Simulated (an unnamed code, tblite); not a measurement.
**(ZnTe)6 ring (Zn6Te6): spin states and exact exchange**

Aim: set other spin states of (ZnTe)6 ring (Zn6Te6) against its singlet, on many levels of theory.

The runs use the unnamed code, Gaussian basis; as each input shows.

Levels to be run: triplet, at the geometry of the singlet (GFN1-xTB, GFN2-xTB, PBE0-D4/def2-TZVP, PBE-D4/def2-TZVP, r2SCAN-D4/def2-TZVP); the singlet's energies come from earlier runs.

6 further runs of the same task are left out: 5 that didn't finish, 1 set aside as unsound or not needed.

### 1 The relaxed structure

The geometry is that of the singlet, from an earlier relaxation (PBE-D4/def2-SVP).

12 atoms, charge 0, spin multiplicity 1.

Bond lengths: Zn1–Te2 2.485 Å, Zn1–Te12 2.488 Å, Te2–Zn3 2.485 Å, Zn3–Te4 2.488 Å, Te4–Zn5 2.487 Å, Zn5–Te6 2.487 Å, Te6–Zn7 2.488 Å, Zn7–Te8 2.485 Å, Te8–Zn9 2.486 Å, Zn9–Te10 2.487 Å, Te10–Zn11 2.487 Å, Zn11–Te12 2.487 Å. Angles: Te2–Zn1–Te12 177.8°, Zn1–Te2–Zn3 76.1°, Te2–Zn3–Te4 177.8°, Zn3–Te4–Zn5 73.9°, Te4–Zn5–Te6 176.9°, Zn5–Te6–Zn7 73.8°, Te6–Zn7–Te8 177.7°, Zn7–Te8–Zn9 75.5°, Te8–Zn9–Te10 177.8°, Zn9–Te10–Zn11 74.5°, Te10–Zn11–Te12 176.8°, Zn1–Te12–Zn11 74.6°.

Te takes a core potential in the def2 sets. No spin-orbit coupling is included.

### 2 Triplet at the fixed geometry, GFN1-xTB

Tight binding, by tblite at 300 K electronic temperature and without a spin-polarisation term:

```python
tblite.interface.Calculator('GFN1-xTB', numbers, positions, charge=0, uhf=2).singlepoint()
```

Energy -756.2533 eV.

### 3 Triplet at the fixed geometry, GFN2-xTB

Tight binding, by tblite at 300 K electronic temperature and without a spin-polarisation term:

```python
tblite.interface.Calculator('GFN2-xTB', numbers, positions, charge=0, uhf=2).singlepoint()
```

Energy -597.6707 eV.

### 4 Triplet at the fixed geometry, PBE0-D4/def2-TZVP

Input file in.yaml:

```yaml
crystal:
  periodic: [false, false, false]
  atoms:
    - {symbol: Zn, position_ang: [-0.708454, -0.665450, 2.829973]}
    - {symbol: Te, position_ang: [-1.234477, 1.746332, 3.120103]}
    - {symbol: Zn, position_ang: [-2.541902, 1.087532, 1.111748]}
    - {symbol: Te, position_ang: [-3.768074, 0.427092, -0.949395]}
    - {symbol: Zn, position_ang: [-1.834137, 1.794809, -1.706550]}
    - {symbol: Te, position_ang: [0.181481, 3.077140, -2.397570]}
    - {symbol: Zn, position_ang: [0.709876, 0.680499, -2.803374]}
    - {symbol: Te, position_ang: [1.179800, -1.737654, -3.133469]}
    - {symbol: Zn, position_ang: [2.522216, -1.108210, -1.138581]}
    - {symbol: Te, position_ang: [3.786797, -0.450316, 0.899803]}
    - {symbol: Zn, position_ang: [1.858378, -1.791791, 1.717032]}
    - {symbol: Te, position_ang: [-0.151504, -3.059981, 2.450278]}
basis:
  gaussian: {orbitals: def2-TZVP, fitting: {mean_field: def2-universal-jkfit}}
magnetization: {spin_polarized: true, initial_magnetization: 2}
hamiltonian: {xc: pbe0, dispersion: d4}
scf: {omitted_lower_state_checks: [starts]}
output: {orbitals: {seedname: orbitals}}
```

Started as:

```
$ dft run in.yaml --threads 2 --pin off --events-out ev --progress --plain --max-ram 32768MiB --backend cuda --devices 0, --max-vram 18GiB
```

Output:

```text
Functional definition: PBE0
  name "PBE0"
  cite "Adamo & Barone, J. Chem. Phys. 110, 6158 (1999) doi:10.1063/1.478522"
  cite "Perdew, Burke & Ernzerhof, Phys. Rev. Lett. 77, 3865 (1996) doi:10.1103/PhysRevLett.77.3865"
  parent pbe
  parameter a = 0.25
  parameter kappa = 0.804
  parameter beta = 0.06672455060314922
  exchange = (1 - a)*pbe_x(kappa = kappa, mu = beta*pi^2/3) + a*exact_x
  correlation = pbe_c(beta = beta)
these checks for a lower state are left out or cut short: starts
2892 factors; integrals over basis functions are off by at most 5.0e-1 eV
mean field evaluation 1: about -334243.2653 eV, gradient 5.8e1 eV
mean field evaluation 2: about -334220.1531 eV, gradient 1.3e2 eV
mean field evaluation 4: about -334251.2601 eV, gradient 4.8e0 eV
mean field evaluation 8: about -334251.4031 eV, gradient 5.0e-1 eV
mean field evaluation 16: about -334251.4137 eV, gradient 1.4e-1 eV
mean field evaluation 32: about -334251.5458 eV, gradient 1.2e-5 eV
mean field -334251.54575519 eV, -12283.5177426683 hartree, gradient 8.7e-6 eV, S^2 2.007755; 0 other end points of the search recorded, 0 dependent functions left out
reference -334251.54579781 eV, -12283.5177442343 hartree; 163, 161 occupied and 425, 427 virtual orbitals, 2892 factors
Total energy: -334252.45602173 eV, -12283.5511943464 hartree
Checks for a lower state left out: starts
```

Run time: 28 s. Hardware: 1 × H100 (card shared with other runs) with 2 threads of AMD EPYC 7R13, shared host; peak host memory 1.3 GiB.

From the report: HOMO -3.38 eV, LUMO -5.49 eV (over both spins; with the spin held, an empty level of the minority spin lies below the top filled one); ⟨S²⟩ 2.008 (pure: 2.00).

### 5 Triplet at the fixed geometry, PBE-D4/def2-TZVP

start.molden holds the orbitals of an earlier run on this state, given as this run's starting guess.

in.yaml: that of step 4 with these lines changed.

```diff
@@ -16,5 +16,5 @@
 basis:
-  gaussian: {orbitals: def2-TZVP, fitting: {mean_field: def2-universal-jkfit}}
+  gaussian: {orbitals: def2-TZVP, fitting: {mean_field: def2-universal-jkfit}, initial_orbitals: start.molden}
 magnetization: {spin_polarized: true, initial_magnetization: 2}
-hamiltonian: {xc: pbe0, dispersion: d4}
+hamiltonian: {xc: pbe, dispersion: d4}
 scf: {omitted_lower_state_checks: [starts]}
```

Launched as before.

Output:

```text
Functional definition: PBE
  name "PBE"
  cite "Perdew, Burke & Ernzerhof, Phys. Rev. Lett. 77, 3865 (1996) doi:10.1103/PhysRevLett.77.3865"
  parent pbe
  parameter kappa = 0.804
  parameter beta = 0.06672455060314922
  exchange = pbe_x(kappa = kappa, mu = beta*pi^2/3)
  correlation = pbe_c(beta = beta)
these checks for a lower state are left out or cut short: starts
2892 factors; integrals over basis functions are off by at most 5.0e-1 eV
mean field evaluation 1: about -334245.1074 eV, gradient 1.5e1 eV
mean field evaluation 2: about -334245.8213 eV, gradient 8.9e-1 eV
mean field evaluation 4: about -334246.0398 eV, gradient 6.0e-1 eV
mean field evaluation 8: about -334246.0512 eV, gradient 1.9e-1 eV
mean field evaluation 16: about -334246.0527 eV, gradient 7.8e-4 eV
mean field -334246.05269479 eV, -12283.3158764219 hartree, gradient 2.2e-6 eV, S^2 2.002754; 0 other end points of the search recorded, 0 dependent functions left out
reference -334246.05275135 eV, -12283.3158785002 hartree; 163, 161 occupied and 425, 427 virtual orbitals, 2892 factors
Total energy: -334247.03771917 eV, -12283.3520754001 hartree
Checks for a lower state left out: starts
```

Run time: 16 s. Hardware: 1 × H100 (card shared with other runs) with 2 threads of AMD EPYC 7R13, shared host; peak host memory 1.2 GiB.

HOMO -2.74 eV, LUMO -5.69 eV (over both spins; with the spin held, an empty level of the minority spin lies below the top filled one); ⟨S²⟩ 2.003 (pure: 2.00).

### 6 Triplet at the fixed geometry, r2SCAN-D4/def2-TZVP

in.yaml: that of step 5 with these lines changed.

```diff
@@ -18,3 +18,3 @@
 magnetization: {spin_polarized: true, initial_magnetization: 2}
-hamiltonian: {xc: pbe, dispersion: d4}
+hamiltonian: {xc: r2scan, dispersion: d4}
 scf: {omitted_lower_state_checks: [starts]}
```

The command is unchanged.

Output:

```text
Functional definition: r2SCAN
  name "r2SCAN"
  cite "Furness, Kaplan, Ning, Perdew & Sun, J. Phys. Chem. Lett. 11, 8208 (2020) doi:10.1021/acs.jpclett.0c02405"
  cite "Furness, Kaplan, Ning, Perdew & Sun, J. Phys. Chem. Lett. 11, 9248 (2020) doi:10.1021/acs.jpclett.0c03077"
  parent r2scan
  parameter k0 = 0.174
  parameter k1 = 0.065
  parameter a1 = 4.9479
  exchange = r2scan_x(k0 = k0, k1 = k1, a1 = a1)
  correlation = r2scan_c
these checks for a lower state are left out or cut short: starts
2892 factors; integrals over basis functions are off by at most 5.0e-1 eV
mean field evaluation 1: about -334305.2905 eV, gradient 1.0e1 eV
mean field evaluation 2: about -334305.5546 eV, gradient 4.5e-1 eV
mean field evaluation 4: about -334305.6292 eV, gradient 2.2e-1 eV
mean field evaluation 8: about -334305.6131 eV, gradient 1.3e-1 eV
mean field evaluation 16: about -334305.6160 eV, gradient 8.7e-3 eV
mean field -334305.61600961 eV, -12285.5047878681 hartree, gradient 1.9e-6 eV, S^2 2.009887; 0 other end points of the search recorded, 0 dependent functions left out
reference -334305.61603874 eV, -12285.5047889384 hartree; 163, 161 occupied and 425, 427 virtual orbitals, 2892 factors
Total energy: -334305.88787243 eV, -12285.5147786425 hartree
Checks for a lower state left out: starts
```

Run time: 27 s. Hardware: 1 × H100 (card shared with other runs) with 2 threads of AMD EPYC 7R13, shared host; peak host memory 1.4 GiB.

Report: HOMO -2.85 eV, LUMO -5.87 eV (over both spins; with the spin held, an empty level of the minority spin lies below the top filled one); ⟨S²⟩ 2.010 (pure: 2.00).

### 7 Triplet less singlet, vertical

The singlet's energies are those of its earlier runs, whose logs aren't repeated here.

| level | triplet less singlet, vertical (kJ/mol) | time |
| --- | --- | --- |
| GFN1-xTB | +367.6 | – |
| GFN2-xTB | +414.9 | – |
| PBE-D4/def2-TZVP | +288.8 | 22 s |
| r2SCAN-D4/def2-TZVP | +310.6 | 35 s |
| PBE0-D4/def2-TZVP | +333.2 | 34 s |

Times add the two runs. Tight binding without a spin term can't rank spin states.

### 8 Summary of results

```
                                                quantity                                       value
triplet less singlet, vertical, functionals in def2-TZVP  +288.8 (PBE-D4) to +333.2 kJ/mol (PBE0-D4)
```

In words: All functionals put the triplet above the singlet, over a spread of 44.4 kJ/mol. The checks for a lower triplet were left out, so another state of that spin may lie lower. These are electronic energies, without zero-point motion, entropy or surroundings.
